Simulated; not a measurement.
# N: the cell at several levels of theory, part 2 of 2

Plane waves.

## 3. Relaxation with r2SCAN+rVV10

The cell of step 2 is the starting point.

input.yaml reads:

```yaml
crystal:
  lattice:
    - [2.613331771, 0.0, 0.0]
    - [-1.3066658855, 2.2632117022, 0.0]
    - [0.0, 0.0, 2.4861719414]
  atoms:
    - { symbol: "N", position: [0.6666666667, 0.3333333333, 0.25] }
    - { symbol: "N", position: [0.3333333333, 0.6666666667, 0.75] }
kpoints:
  mp_grid: { grid: [12, 12, 10] }
hamiltonian:
  xc: r2scan
  dispersion: rvv10
scf:
  occupations: { method: fermi_dirac, width: 0.02 }
relax:
  f_tol: 0.005
  cell: {}
```

Started as:

```sh
$ dft run input.yaml --threads 1 --pin off --max-ram 2304MiB --backend cpu --events-out ev --progress --plain --runs-dir out
```

The log of the run:

```text
Warning: RAYON_NUM_THREADS=1 ignored (pool sized by the plan → 1); use --threads N
Engine: dft, aarch64-unknown-linux-gnu
Pseudopotentials: kind: paw
Pseudopotential: N, paw, valence charge 5, recommended cutoff 500 eV (meta_gga), N.paw
Functional definition: r2SCAN+rVV10
  parameter k0 = 0.174
  parameter k1 = 0.065
  parameter a1 = 4.9479
  exchange = r2scan_x(k0 = k0, k1 = k1, a1 = a1)
  correlation = r2scan_c + rvv10(11.95, 0.0093)
Crystal: 2 atoms, lattice volume = 14.705 Å³
Basis set: ecut = 500 eV, 393 PW (Γ), exchange–correlation on 96×96×96 points (64 copies of the dense FFT grid, shifted against one another)
Bands: 9, of which v1, the nominal top of the filled ones, is band 5 counted from 1 (4 counted from 0)
Symmetry: 24 space group operations
Space group: P63/mmc (ITA 194), of the structure as read, at distance tolerance 2.4e-5 Å
k-points: 114 of 1440
Non-local potential: N, projectors of the file, l = 0: 2, l = 1: 2, l = 2: 1
PAW form: soft (Blöchl's): semilocal exchange-correlation on the pseudo side does not see the compensation charge
rVV10 density: all electrons in the spheres
PAW frozen core: N, regenerated for the run's functional (the file was generated under x = pbe(κ = 0.804, μ = 0.2195149727645171), c = pbe(β = 0.06672455060314922))
PAW one-centre angular grid: N, 302 points (default); XC on 160 Gauss nodes
Initial density: superposition of atomic densities (neutral atoms: chi_scale 0, normalization atom), corrected by the library's trained network
Initial wavefunctions: pseudopotential atomic-orbital guess
Functional: x = r2scan, c = r2scan + rvv10(b = 11.95, C = 0.0093); τ floored in thin density (d = 2e-4 eV/Å³)
SCF iter   1: F=—  HF=-761.524223 eV  |F-HF|=—  |Δ(HF+E_count)|=         —  Δρ=1.59e-2  dr2=1.49e-2  dr2_τ=1.14e-2  ethr=1.77e-3  ⟨swp⟩=5.6  Hψ=6390  notcnv=0
preconditioner: auto → none  [insulator: Δε(μ)=0.070 eV  Ē_g=15.311 eV  σ=0.020 eV  W_gap=0.62  n_scr=2 (ndim 8)  ℏωp=30.6 eV  f_vac=0.000  D(μ)=0.47/eV (n_scr^D=0)  ε∞_Penn≈5.0]
SCF iter   2: F=—  HF=-761.544353 eV  |F-HF|=—  |Δ(HF+E_count)|=   2.01e-2  Δρ=5.43e-3  dr2=1.15e-3  dr2_τ=1.95e-4  ethr=1.49e-4  ⟨swp⟩=3.0  Hψ=2818  notcnv=0  defer=1
SCF iter   3: F=—  HF=-761.544539 eV  |F-HF|=—  |Δ(HF+E_count)|=   1.86e-4  Δρ=1.39e-3  dr2=6.23e-5  dr2_τ=9.11e-6  ethr=1.15e-5  ⟨swp⟩=2.9  Hψ=2016  notcnv=0  defer=1
SCF iter   4: F=—  HF=-761.544592 eV  |F-HF|=—  |Δ(HF+E_count)|=   5.26e-5  Δρ=1.42e-4  dr2=1.71e-6  dr2_τ=1.26e-7  ethr=6.23e-7  ⟨swp⟩=2.6  Hψ=1583  notcnv=0  defer=1
iter 5 did not close the SCF: its close was put off for the readings that it lacked (scf_convergence_deferred on its scf_iter line)
SCF iter   5: F=-761.544591 eV  HF=-761.544591 eV  |F-HF|=6.01e-9  |Δ(HF+E_count)|=   1.94e-7  Δρ=1.04e-5  dr2=7.94e-9  dr2_τ=8.12e-10  ethr=1.71e-8  ⟨swp⟩=2.6  Hψ=1582  notcnv=0  defer=1
SCF iter   6: F=-761.544591 eV  HF=-761.544591 eV  |F-HF|=8.75e-12  |Δ(HF+E_count)|=   7.00e-9  Δρ=7.23e-7  dr2=2.09e-11  dr2_τ=4.76e-12  ethr=7.94e-11  ⟨swp⟩=1.4  Hψ=3153  notcnv=0
SCF 1 converged in 6 iterations: F = -761.544591 eV  dr2 = 2.09e-11
relax step   1: F+E_penalty+E_count = -761.54459148 eV  Δ(F+E_penalty+E_count) = +0.000e0 eV  max|allowed force component| = 6.939e-17 eV/Å  Δτ_max = 0.0000 Å  P = -12.251 GPa  Ω = 14.705 Å³  (6 SCF iters, dr2 threshold 1.00e-7 eV, accepted)
Crystal: 2 atoms, lattice volume = 14.150 Å³
Basis set: ecut = 500 eV, 381 PW (Γ), exchange–correlation on 96×96×96 points (64 copies of the dense FFT grid, shifted against one another)
rVV10 density: all electrons in the spheres
Initial density: handed on by an earlier stage of this run
Initial wavefunctions: those handed on with the density
iter 1 solved again at ethr=7.82e-6 eV; its pass at ethr=3.10e-3 eV (dr2=7.82e-4 eV) is discarded
SCF iter   1: F=—  HF=-761.564102 eV  |F-HF|=—  |Δ(HF+E_count)|=         —  Δρ=2.85e-3  dr2=7.91e-4  dr2_τ=7.73e-3  ethr=7.82e-6  ⟨swp⟩=1.3  Hψ=7300  notcnv=0
automatic band count: iteration 1 solves 8 bands in place of 9: the levels show a gap, and the empty bands left out lie too high to hold charge; the band table lists the bands solved (type scf.n_extra_bands for more)
preconditioner: auto → none  [metal: Δε(μ)=0.045 eV  Ē_g=12.028 eV  σ=0.020 eV  W_gap=0.42  n_scr=2 (ndim 8)  ℏωp=31.2 eV  f_vac=0.000  D(μ)=0.62/eV (n_scr^D=8)]
SCF iter   2: F=—  HF=-761.575882 eV  |F-HF|=—  |Δ(HF+E_count)|=   1.18e-2  Δρ=1.56e-3  dr2=2.26e-4  dr2_τ=1.16e-5  ethr=7.82e-6  ⟨swp⟩=5.9  Hψ=6457  notcnv=0  defer=2
automatic band count: iteration 2 solves 9 bands in place of 8: the levels no longer show a gap clear of their residuals, so the SCF keeps every band
SCF iter   3: F=—  HF=-761.575918 eV  |F-HF|=—  |Δ(HF+E_count)|=   3.54e-5  Δρ=4.16e-4  dr2=1.73e-5  dr2_τ=9.12e-7  ethr=2.26e-6  ⟨swp⟩=2.6  Hψ=2912  notcnv=0  defer=2
SCF iter   4: F=—  HF=-761.575916 eV  |F-HF|=—  |Δ(HF+E_count)|=   1.63e-6  Δρ=4.63e-5  dr2=1.48e-7  dr2_τ=5.46e-8  ethr=2.00e-9  ⟨swp⟩=3.2  Hψ=4140  notcnv=0
SCF iter   5: F=-761.575916 eV  HF=-761.575916 eV  |F-HF|=3.14e-9  |Δ(HF+E_count)|=   7.30e-8  Δρ=9.91e-6  dr2=7.27e-9  dr2_τ=5.66e-10  ethr=1.48e-9  ⟨swp⟩=2.0  Hψ=3554  notcnv=0
SCF 2 converged in 5 iterations: F = -761.575916 eV  dr2 = 7.27e-9
relax step   2: F+E_penalty+E_count = -761.57591630 eV  Δ(F+E_penalty+E_count) = -3.132e-2 eV  max|allowed force component| = 1.480e-16 eV/Å  Δτ_max = 0.0000 Å  P = -5.701 GPa  Ω = 14.150 Å³  energy of the carried Pulay correction = +5.156e-4 eV  (5 SCF iters, dr2 threshold 2.00e-7 eV, accepted)
Crystal: 2 atoms, lattice volume = 13.712 Å³
Basis set: ecut = 500 eV, 333 PW (Γ), exchange–correlation on 96×96×96 points (64 copies of the dense FFT grid, shifted against one another)
rVV10 density: all electrons in the spheres
iter 1 solved again at ethr=8.02e-6 eV; its pass at ethr=3.10e-3 eV (dr2=8.02e-4 eV) is discarded
SCF iter   1: F=—  HF=-761.574166 eV  |F-HF|=—  |Δ(HF+E_count)|=         —  Δρ=2.87e-3  dr2=8.20e-4  dr2_τ=5.78e-3  ethr=8.02e-6  ⟨swp⟩=1.1  Hψ=8045  notcnv=0
preconditioner: auto → none  [insulator: Δε(μ)=0.165 eV  Ē_g=15.955 eV  σ=0.020 eV  W_gap=0.96  n_scr=0 (ndim 8)  ℏωp=31.7 eV  f_vac=0.000  D(μ)=0.06/eV (n_scr^D=0)  ε∞_Penn≈4.9]
SCF iter   2: F=—  HF=-761.582291 eV  |F-HF|=—  |Δ(HF+E_count)|=   8.13e-3  Δρ=1.43e-3  dr2=1.96e-4  dr2_τ=1.02e-5  ethr=8.02e-6  ⟨swp⟩=2.0  Hψ=2054  notcnv=0
SCF iter   3: F=—  HF=-761.582312 eV  |F-HF|=—  |Δ(HF+E_count)|=   2.09e-5  Δρ=2.99e-4  dr2=7.58e-6  dr2_τ=3.89e-7  ethr=1.96e-6  ⟨swp⟩=2.3  Hψ=1979  notcnv=0
SCF iter   4: F=-761.582311 eV  HF=-761.582311 eV  |F-HF|=6.84e-8  |Δ(HF+E_count)|=   1.57e-6  Δρ=5.20e-5  dr2=1.97e-7  dr2_τ=3.75e-8  ethr=2.00e-9  ⟨swp⟩=3.0  Hψ=4052  notcnv=0
SCF 3 converged in 4 iterations: F = -761.582311 eV  dr2 = 1.97e-7
relax step   3: F+E_penalty+E_count = -761.58231085 eV  Δ(F+E_penalty+E_count) = -6.395e-3 eV  max|allowed force component| = 1.503e-16 eV/Å  Δτ_max = 0.0000 Å  P = +1.377 GPa  Ω = 13.712 Å³  energy of the carried Pulay correction = +9.422e-4 eV  (4 SCF iters, dr2 threshold 2.00e-7 eV, accepted)
Crystal: 2 atoms, lattice volume = 13.718 Å³
Basis set: ecut = 500 eV, 345 PW (Γ), exchange–correlation on 96×96×96 points (64 copies of the dense FFT grid, shifted against one another)
rVV10 density: all electrons in the spheres
iter 1 solved again at ethr=8.13e-7 eV; its pass at ethr=3.10e-3 eV (dr2=8.13e-5 eV) is discarded
SCF iter   1: F=—  HF=-761.582010 eV  |F-HF|=—  |Δ(HF+E_count)|=         —  Δρ=1.57e-3  dr2=8.33e-5  dr2_τ=1.99e-4  ethr=8.13e-7  ⟨swp⟩=2.0  Hψ=7517  notcnv=0
automatic band count: iteration 1 solves 8 bands in place of 9: the levels show a gap, and the empty bands left out lie too high to hold charge; the band table lists the bands solved (type scf.n_extra_bands for more)
preconditioner: auto → none  [insulator: Δε(μ)=0.119 eV  Ē_g=12.289 eV  σ=0.020 eV  W_gap=0.89  n_scr=2 (ndim 8)  ℏωp=31.7 eV  f_vac=0.000  D(μ)=0.14/eV (n_scr^D=0)  ε∞_Penn≈7.7]
SCF iter   2: F=—  HF=-761.582243 eV  |F-HF|=—  |Δ(HF+E_count)|=   2.33e-4  Δρ=7.16e-4  dr2=1.41e-5  dr2_τ=1.35e-6  ethr=8.13e-7  ⟨swp⟩=2.0  Hψ=1479  notcnv=0
SCF iter   3: F=—  HF=-761.582248 eV  |F-HF|=—  |Δ(HF+E_count)|=   5.22e-6  Δρ=1.04e-4  dr2=2.64e-7  dr2_τ=2.47e-8  ethr=1.41e-7  ⟨swp⟩=2.0  Hψ=1256  notcnv=0
SCF iter   4: F=-761.582248 eV  HF=-761.582248 eV  |F-HF|=7.19e-10  |Δ(HF+E_count)|=   1.59e-7  Δρ=3.27e-6  dr2=4.12e-10  dr2_τ=2.57e-10  ethr=2.00e-9  ⟨swp⟩=4.0  Hψ=2901  notcnv=0
SCF 4 converged in 4 iterations: F = -761.582248 eV  dr2 = 4.12e-10
relax step   4: F+E_penalty+E_count = -761.58224826 eV  Δ(F+E_penalty+E_count) = +6.258e-5 eV  max|allowed force component| = 1.850e-16 eV/Å  Δτ_max = 0.0000 Å  P = +0.549 GPa  Ω = 13.718 Å³  energy of the carried Pulay correction = +9.293e-4 eV  (4 SCF iters, dr2 threshold 2.00e-7 eV, rejected (line search))
Crystal: 2 atoms, lattice volume = 13.758 Å³
rVV10 density: all electrons in the spheres
iter 1 solved again at ethr=1.98e-7 eV; its pass at ethr=3.10e-3 eV (dr2=1.98e-5 eV) is discarded
SCF iter   1: F=—  HF=-761.583140 eV  |F-HF|=—  |Δ(HF+E_count)|=         —  Δρ=9.38e-4  dr2=2.41e-5  dr2_τ=1.08e-4  ethr=1.98e-7  ⟨swp⟩=2.1  Hψ=7530  notcnv=0
automatic band count: iteration 1 solves 8 bands in place of 9: the levels show a gap, and the empty bands left out lie too high to hold charge; the band table lists the bands solved (type scf.n_extra_bands for more)
preconditioner: auto → none  [insulator: Δε(μ)=0.134 eV  Ē_g=12.272 eV  σ=0.020 eV  W_gap=0.93  n_scr=2 (ndim 8)  ℏωp=31.7 eV  f_vac=0.000  D(μ)=0.10/eV (n_scr^D=0)  ε∞_Penn≈7.7]
SCF iter   2: F=—  HF=-761.583301 eV  |F-HF|=—  |Δ(HF+E_count)|=   1.61e-4  Δρ=4.48e-4  dr2=5.22e-6  dr2_τ=5.20e-7  ethr=1.98e-7  ⟨swp⟩=2.0  Hψ=1480  notcnv=0
SCF iter   3: F=—  HF=-761.583304 eV  |F-HF|=—  |Δ(HF+E_count)|=   2.30e-6  Δρ=6.14e-5  dr2=1.81e-7  dr2_τ=2.68e-8  ethr=5.22e-8  ⟨swp⟩=2.0  Hψ=1330  notcnv=0
SCF iter   4: F=—  HF=-761.583305 eV  |F-HF|=—  |Δ(HF+E_count)|=   7.75e-7  Δρ=1.38e-5  dr2=1.40e-8  dr2_τ=1.20e-9  ethr=1.81e-9  ⟨swp⟩=2.1  Hψ=1337  notcnv=0
SCF iter   5: F=—  HF=-761.583305 eV  |F-HF|=—  |Δ(HF+E_count)|=   2.91e-9  Δρ=2.61e-6  dr2=5.95e-10  dr2_τ=7.01e-11  ethr=1.40e-10  ⟨swp⟩=2.5  Hψ=1487  notcnv=0
SCF iter   6: F=-761.583305 eV  HF=-761.583305 eV  |F-HF|=1.93e-12  |Δ(HF+E_count)|=  2.79e-10  Δρ=1.61e-7  dr2=1.60e-12  dr2_τ=3.53e-13  ethr=1.00e-12  ⟨swp⟩=4.0  Hψ=4423  notcnv=0
SCF 5 converged in 6 iterations: F = -761.583305 eV  dr2 = 1.60e-12
relax step   5: F+E_penalty+E_count = -761.58330454 eV  Δ(F+E_penalty+E_count) = -9.937e-4 eV  max|allowed force component| = 7.031e-16 eV/Å  Δτ_max = 0.0000 Å  P = +0.298 GPa  Ω = 13.758 Å³  energy of the carried Pulay correction = +8.944e-4 eV  (6 SCF iters, accepted)
Crystal: 2 atoms, lattice volume = 13.772 Å³
rVV10 density: all electrons in the spheres
iter 1 solved again at ethr=2.29e-8 eV; its pass at ethr=3.10e-3 eV (dr2=2.29e-6 eV) is discarded
SCF iter   1: F=—  HF=-761.583323 eV  |F-HF|=—  |Δ(HF+E_count)|=         —  Δρ=1.85e-4  dr2=2.20e-6  dr2_τ=8.56e-6  ethr=2.29e-8  ⟨swp⟩=2.2  Hψ=7231  notcnv=0
automatic band count: iteration 1 solves 8 bands in place of 9: the levels show a gap, and the empty bands left out lie too high to hold charge; the band table lists the bands solved (type scf.n_extra_bands for more)
preconditioner: auto → none  [insulator: Δε(μ)=0.126 eV  Ē_g=12.263 eV  σ=0.020 eV  W_gap=0.91  n_scr=2 (ndim 8)  ℏωp=31.6 eV  f_vac=0.000  D(μ)=0.11/eV (n_scr^D=0)  ε∞_Penn≈7.7]
SCF iter   2: F=—  HF=-761.583334 eV  |F-HF|=—  |Δ(HF+E_count)|=   1.07e-5  Δρ=8.35e-5  dr2=4.14e-7  dr2_τ=2.64e-8  ethr=2.20e-8  ⟨swp⟩=2.0  Hψ=1478  notcnv=0
SCF iter   3: F=-761.583334 eV  HF=-761.583334 eV  |F-HF|=1.35e-9  |Δ(HF+E_count)|=   6.06e-8  Δρ=1.25e-5  dr2=7.46e-9  dr2_τ=5.26e-10  ethr=2.00e-9  ⟨swp⟩=4.0  Hψ=3068  notcnv=0
SCF 6 converged in 3 iterations: F = -761.583334 eV  dr2 = 7.46e-9
relax step   6: F+E_penalty+E_count = -761.58333400 eV  Δ(F+E_penalty+E_count) = -2.946e-5 eV  max|allowed force component| = 3.978e-16 eV/Å  Δτ_max = 0.0000 Å  P = -0.004 GPa  Ω = 13.772 Å³  energy of the carried Pulay correction = +8.800e-4 eV  (3 SCF iters, dr2 threshold 2.00e-7 eV, accepted)
Basis set: ecut = 500 eV, 345 PW (Γ), exchange–correlation on 96×96×80 points (64 copies of the dense FFT grid, shifted against one another)
rVV10 density: all electrons in the spheres
Initial wavefunctions: pseudopotential atomic-orbital guess (no wavefunctions were taken with the density)
iter 1 solved again at ethr=1.12e-8 eV; its pass at ethr=3.10e-3 eV (dr2=1.12e-6 eV) is discarded
SCF iter   1: F=—  HF=-761.582508 eV  |F-HF|=—  |Δ(HF+E_count)|=         —  Δρ=2.32e-4  dr2=6.50e-7  dr2_τ=2.11e-6  ethr=1.12e-8  ⟨swp⟩=3.0  Hψ=9531  notcnv=0
preconditioner: auto → none  [insulator: Δε(μ)=0.126 eV  Ē_g=15.891 eV  σ=0.020 eV  W_gap=0.91  n_scr=2 (ndim 8)  ℏωp=31.6 eV  f_vac=0.000  D(μ)=0.11/eV (n_scr^D=0)  ε∞_Penn≈5.0]
SCF iter   2: F=—  HF=-761.582510 eV  |F-HF|=—  |Δ(HF+E_count)|=   1.53e-6  Δρ=1.16e-4  dr2=1.54e-7  dr2_τ=1.71e-7  ethr=6.50e-9  ⟨swp⟩=2.0  Hψ=1594  notcnv=0
SCF iter   3: F=—  HF=-761.582510 eV  |F-HF|=—  |Δ(HF+E_count)|=   4.02e-7  Δρ=7.69e-6  dr2=2.27e-9  dr2_τ=8.74e-10  ethr=1.54e-9  ⟨swp⟩=2.6  Hψ=1620  notcnv=0
SCF iter   4: F=—  HF=-761.582510 eV  |F-HF|=—  |Δ(HF+E_count)|=   1.94e-9  Δρ=1.55e-6  dr2=1.38e-10  dr2_τ=2.81e-11  ethr=2.27e-11  ⟨swp⟩=2.5  Hψ=1559  notcnv=0
SCF iter   5: F=-761.582510 eV  HF=-761.582510 eV  |F-HF|=3.41e-13  |Δ(HF+E_count)|=  2.00e-10  Δρ=2.85e-7  dr2=5.72e-12  dr2_τ=8.82e-13  ethr=1.00e-12  ⟨swp⟩=5.4  Hψ=3801  notcnv=0
SCF 7 converged in 5 iterations: F = -761.582510 eV  dr2 = 5.72e-12
relax step   7: F+E_penalty+E_count = -761.58251041 eV  Δ(F+E_penalty+E_count) = +8.236e-4 eV  max|allowed force component| = 3.701e-16 eV/Å  Δτ_max = 0.0000 Å  P = -0.012 GPa  Ω = 13.772 Å³  stress off target by 1.26e-2 GPa  SCF on the basis re-selected at this cell (its energy is not comparable with the rows above)  (5 SCF iters)
basis re-selected at this cell: Δ(F+E_penalty+E_count) = +8.236e-4 eV, ΔP = -0.008 GPa vs the last step (what re-selecting the basis moved, of the pressure what is left beyond the Pulay correction that the steps carried, after the strain that the cell walked since its last selection, with what the two solves' SCF thresholds leave and, on support functions, any second-order correction that the steps lacked; it is no measure of the basis error at this ecutwfc). The dense FFT grid was sized anew with the basis: this SCF ran on 24×24×20 points, the steps before it on 24×24×24, so part of this shift can come from that change (see relax.cell in the input reference). This SCF's stress stands 1.26e-2 GPa from its target on what of the cell is left free (relax.cell.stress_tol is 5.00e-2 GPa) and its largest allowed force component is 3.70e-16 eV/Å (relax.f_tol is 5.00e-3 eV/Å): within both
SCF converged after 5 iterations
Free energy (F): -761.582510 eV
Harris-Foulkes:  -761.582510 eV  (|F-HF|=3.41e-13)
Internal energy: -761.582301 eV  (E = F + TS)
E sigma→0 (E₀):  -761.582406 eV
Entropy (-TS):   -0.000210 eV (-0.105 meV/atom)
Fermi energy:    9.684725 eV
--- Per-component energies (eV) ---
  E_band       = 8.455211
  E_kinetic    = 243.645822
  E_local      = -249.626666  (includes V_loc(G=0)·N_el)
  E_nonlocal   = 93.524501
  E_hartree    = 54.282248
  E_xc         = -114.632074
  E_vxc        = -164.143424  (∫ρ·V_xc dr)
  E_paw        = -253.307112  (= ΣΔE_a)
  E_vpaw       = -33.537679  (= ΣTr[D̂ρ^β])
  E_aug_tail   = 0.000019  (compensation charges beyond the density's cutoff)
  E_vtau       = 10.028112  (kinetic-family band-sum trace: ∫τ·v_τ [+ j·A + Jᵃ·Aᵃ] dr)
  E_ewald      = -535.409909
  E_core_change = -0.059129  (= ΣΔE_core)
  E_smearing   = -0.000210  (= −TS)
  E_closure    = -0.000000  (closes the sum)
  Σ components = -761.582510   (vs F -761.582510, Δ=0.00e0)
--- Forces (eV/Å), atoms counted from 1 ---
  atom   1  N     -0.00000000     0.00000000    -0.00000000
  atom   2  N     -0.00000000    -0.00000000     0.00000000
  max |Σ_I F_I| component: 5.55e-17 eV/Å
--- Stress (GPa, compression-positive) ---
       -0.012650      -0.000000       0.000000
       -0.000000      -0.012650       0.000000
        0.000000       0.000000      -0.010865
  P = ⅓ Tr σ = -0.0121 GPa (-0.121 kbar)
--- Relaxed structure (6 steps of the walk, 5 accepted, 1 SCFs on fresh bases) ---
  F+E_penalty+E_count = -761.58251041 eV   max|allowed force component| = 3.701e-16 eV/Å   (the final SCF, on the basis selected at the relaxed cell)
  cell:  # Å, volume = 13.7722 Å³
    - [2.5549474833808934, 1.0951443221870887e-33, -5.478396609279818e-34]
    - [-1.2774737416904467, 2.212649425942973, -1.777594798440228e-18]
    - [-6.51478511310942e-34, -1.952714501591613e-18, 2.4361844273061934]
  atoms:
    - { symbol: N, position: [0.6666666666666666, 0.3333333333333333, 0.24999999999999997] }
    - { symbol: N, position: [0.3333333333333333, 0.6666666666666666, 0.7499999999999999] }
```

Wall time 22 s (1 thread of Arm Neoverse V1, shared host); peak memory 0.35 GiB.

Step by step:

```csv
step,energy change (meV/atom),largest force (eV/Å),pressure (GPa),volume (Å³/atom)
1,0.0,0.0000,-12.25,7.352
2,-15.7,0.0000,-5.70,7.075
3,-18.9,0.0000,1.38,6.856
4*,-18.8,0.0000,0.55,6.859
5,-19.4,0.0000,0.30,6.879
6,-19.4,0.0000,0.00,6.886
7,-19.0,0.0000,-0.01,6.886
```

A star marks a trial step that the optimiser took back.

Step 7 solves the same cell on a plane-wave basis chosen anew, so the energy can jump there without a move.

The table lists every geometry solved, with passes on a fresh basis, whose energies don't compare exactly with the rows above.

|  | before | after | change |
| --- | --- | --- | --- |
| a (Å) | 2.613 | 2.555 | -2.23 % |
| c (Å) | 2.486 | 2.436 | -2.01 % |
| volume (Å³/atom) | 7.352 | 6.886 | -6.34 % |
| shortest distance (Å) | 1.955 | 1.913 | -2.14 % |
| space group | P6_3/mmc | P6_3/mmc | same |

## 4. The cells side by side

What follows sums up all 2 parts.

```
       level  a (Å)  c (Å)  volume (Å³/atom)  space group  SCF geometries
  PBE-D3(BJ)  2.613  2.486             7.352     P6_3/mmc              14
r2SCAN+rVV10  2.555  2.436             6.886     P6_3/mmc               7
```

In words: From the start to the first minimum the volume moved by +9.4 %. r2SCAN+rVV10 gives the smallest cell and PBE-D3(BJ) the largest; they differ by 6.8 % in volume, a mean of 2.2 % in length.
